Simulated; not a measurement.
The system is TaCo.

```
Ta Co
1.0
     3.06840    0.00000    0.00000
     0.00000    3.06840    0.00000
     0.00000    0.00000    3.06840
Ta Co
1 1
Direct
  0.00000 0.00000 0.00000
  0.50000 0.50000 0.50000
```

The cell comes from a database or a generator and needn't be the stable form of this composition.

A run of the program on this cell left the log below. Logs are shortened: lines on timing, memory, paths and dates and some standing lists are left out, and cuts for length are marked.

```text
Warning: RAYON_NUM_THREADS=2 ignored (pool sized by the plan → 2); use --threads N
Engine: dft, aarch64-unknown-linux-gnu
Pseudopotentials: kind: paw
Pseudopotential: Ta, paw, valence charge 13, recommended cutoff 420 eV (normal), Ta.paw
Pseudopotential: Co, paw, valence charge 17, recommended cutoff 420 eV (normal), Co.paw
Functional definition: PBEsol
  exchange = pbesol_x
  correlation = pbesol_c
Crystal: 2 atoms, lattice volume = 28.889 Å³
Basis set: ecut = 420 eV, 587 PW (Γ), exchange–correlation on 48×48×48 points (8 copies of the dense FFT grid, shifted against one another)
Bands: 20, of which v1, the nominal top of the filled ones, is band 15 counted from 1 (14 counted from 0)
Symmetry: 48 space group operations
Space group: Pm-3m (ITA 221), of the structure as read, at distance tolerance 3.1e-5 Å
Magnetic group: BNS 221.92 (UNI 1594), of the structure as read, at distance tolerance 3.1e-5 Å
k-points: 35 of 512
Non-local potential: Ta, projectors of the file, l = 0: 3, l = 1: 2, l = 2: 2, l = 3: 1
Non-local potential: Co, projectors of the file, l = 0: 3, l = 1: 2, l = 2: 3, l = 3: 1
PAW form: soft (Blöchl's): semilocal exchange-correlation on the pseudo side does not see the compensation charge
PAW frozen core: Ta, regenerated for the run's functional, and the local potential with it (the file was generated under x = pbe(κ = 0.804, μ = 0.2195149727645171), c = pbe(β = 0.06672455060314922))
PAW frozen core: Co, regenerated for the run's functional, and the local potential with it (the file was generated under x = pbe(κ = 0.804, μ = 0.2195149727645171), c = pbe(β = 0.06672455060314922))
PAW one-centre angular grid: Ta, 590 points (default); XC on 64 Gauss nodes
PAW one-centre angular grid: Co, 590 points (default); XC on 64 Gauss nodes
Initial density: superposition of atomic densities (chi_scale 0.1, normalization cell)
Starting moments: Σ|m| = 2 μB on 1 of 2 sites
Initial wavefunctions: pseudopotential atomic-orbital guess
[... 52 lines left out ...]
  E_kinetic    = 820.332857
  E_local      = -3730.572135  (includes V_loc(G=0)·N_el)
  E_nonlocal   = 471.766317
  E_hartree    = 1549.237644
  E_xc         = -374.838545
  E_vxc        = -408.441576  (∫ρ·V_xc dr)
  E_paw        = -9755.114517  (= ΣΔE_a)
  E_vpaw       = -602.579753  (= ΣTr[D̂ρ^β])
  E_aug_tail   = 0.000179  (compensation charges beyond the density's cutoff)
  E_ewald      = -3880.870780
  E_core_change = 0.402066  (= ΣΔE_core)
  E_smearing   = -0.017557  (= −TS)
  E_closure    = -0.000000  (closes the sum)
  Σ components = -14899.674471   (vs F -14899.674471, Δ=0.00e0)
--- Band table (eV; the first three rows and the last of 70) ---
  k-point 0 ↑: bands = ["-76.7729", "-48.9114", "-40.1707", "-40.1707", "-40.1707", "-15.2466", "-15.2466", "-15.2466", "10.0220", "14.0139", "14.0139", "16.6984", "16.6984", "16.6984", "18.9124", "18.9124", "23.1233", "23.1233", "23.1233", "26.9945"]
  k-point 1 ↑: bands = ["-76.7727", "-48.9085", "-40.1728", "-40.1705", "-40.1705", "-15.3144", "-15.2418", "-15.2418", "10.3662", "14.1617", "14.2022", "16.6865", "16.6865", "16.7517", "18.7417", "18.9880", "22.2285", "22.2285", "23.0491", "25.9367"]
  k-point 2 ↑: bands = ["-76.7724", "-48.9015", "-40.1778", "-40.1700", "-40.1700", "-15.4749", "-15.2300", "-15.2300", "11.3138", "14.5801", "14.6208", "16.6718", "16.6718", "16.8858", "18.2619", "18.9726", "20.8502", "20.8502", "22.8641", "24.4378"]
  k-point 34 ↓: bands = ["-75.1475", "-48.7520", "-38.5994", "-38.5994", "-38.5994", "-15.4497", "-15.4497", "-15.4497", "15.8572", "15.8572", "15.8572", "16.8962", "16.8962", "16.8962", "19.1275", "19.1275", "24.4962", "24.7474", "24.7474", "27.2923"]
--- Phonons (Γ-DFPT): 2 representative perturbations + reference (Σ response iterations 6) ---
  ASR residual: 1.199e-3 → 0.000e0 eV/Å²; symmetrization residual: 2.000e-6 eV/Å²
  ASR residual per site (eV/Å²): 2.12e-4 1.20e-3
  Γ frequencies (cm⁻¹): 0.00 0.00 0.00 167.53 167.53 167.53
--- Phonons (arbitrary-q DFPT): 4 irreducible q on the 2×2×2 mesh ---
  q = [0.0000, 0.0000, 0.0000] (star 1, of the zone-centre solve; hermiticity 8.71e-7, symmetrization 1.89e-12): -0.00 0.00 0.00 167.53 167.53 167.53
  q = [0.0000, 0.0000, -0.5000] (star 3, 4 solved perturbations in 400 linear systems a pass and spin channel, the states on 125 of 512 k-point pairs; hermiticity 3.15e-13, symmetrization 6.83e-13): 98.49 98.49 151.90 151.90 155.85 171.66
  q = [0.0000, -0.5000, -0.5000] (star 3, 4 solved perturbations in 400 linear systems a pass and spin channel, the states on 125 of 512 k-point pairs; hermiticity 8.65e-7, symmetrization 5.31e-14): 86.42 86.42 92.37 145.34 197.16 197.16
  q = [-0.5000, -0.5000, -0.5000] (star 1, 2 solved perturbations on 75 of 512 k-point pairs; hermiticity 1.39e-12, symmetrization 4.89e-13): 151.83 151.83 151.83 174.22 174.22 174.22
  sum rule: each row above includes the acoustic sum rule's correction from the zone centre's row sums; it moved no ω² by more than (2.35 cm⁻¹)²
  mesh force constants: q→R imaginary residual 1.65e-17; ASR residual 1.199e-3 → 0.000e0 eV/Å²; symmetrization residual 8.882e-15 eV/Å²
  interpolated dispersion: 50 rows × 6 modes
  density of states and harmonic sums: on the 20×20×20 q-mesh, interpolated from the force constants of a 2×2×2 supercell (no non-analytic term)
  largest difference from the sums on the solved wave vectors: F 7.71e-2 eV, S 1.09e-4 and C_V 3.23e-5 eV/K
  zero-point energy: 0.050769 eV/cell   skipped modes (ω ≤ 0): 3   left out of the sums: 6.25e-5 of the cell's modes: C_V's classical limit lies that fraction below 3 k_B per atom; for a crystal, a wire or a layer, F and S can be off by more, and a phonons.interpolated_qmesh denser along its periods is the remedy for the sampling
```

**Question.** Write the input and the command behind it.

**Answer.** Phonons with PBEsol, collinear spin, ferromagnetic start. The files as run (others can give the same):

input.yaml
```yaml
crystal:
  lattice:
    - [3.068399, 0.0, 0.0]
    - [0.0, 3.068399, 0.0]
    - [0.0, 0.0, 3.068399]
  atoms:
    - { symbol: Ta, position: [0.0, 0.0, 0.0] }
    - { symbol: Co, position: [0.5, 0.5, 0.5], spin: 2.0 }
hamiltonian:
  xc: pbesol
  pseudopotentials: { kind: paw }
magnetization:
  spin_polarized: true
kpoints:
  mp_grid: { grid: [8, 8, 8] }
scf:
  occupations: { method: fermi_dirac, width: 0.05 }
phonons:
  method: dfpt
  qmesh: [2, 2, 2]
  temperatures: { t_max: 1000, t_step: 100 }
  qpath:
    path:
      - [[0.0, 0.0, 0.0], [0.0, 0.5, 0.0], [0.5, 0.5, 0.0], [0.0, 0.0, 0.0], [0.5, 0.5, 0.5], [0.0, 0.5, 0.0]]
      - [[0.5, 0.5, 0.0], [0.5, 0.5, 0.5]]
    npoints: 8
```

Potentials or basis: built-in PAW.
Run with:
```bash
$ dft run input.yaml --threads 2 --pin off --max-ram 5632MiB --backend cpu --events-out ev --progress --plain --runs-dir out
```

Caveat: the q mesh is small, so phonon branches between its points and thermal values are rough; the PAW data sets come from PBE, with cores solved anew for the run's functional, which leaves a small shift of forces and pressure.

Timing: the PBEsol phonon run behind this needed 63 s of wall time on 2 threads of Arm Neoverse V2, with a peak memory of 0.75 GiB. The host was shared with other jobs. The program was a development build.
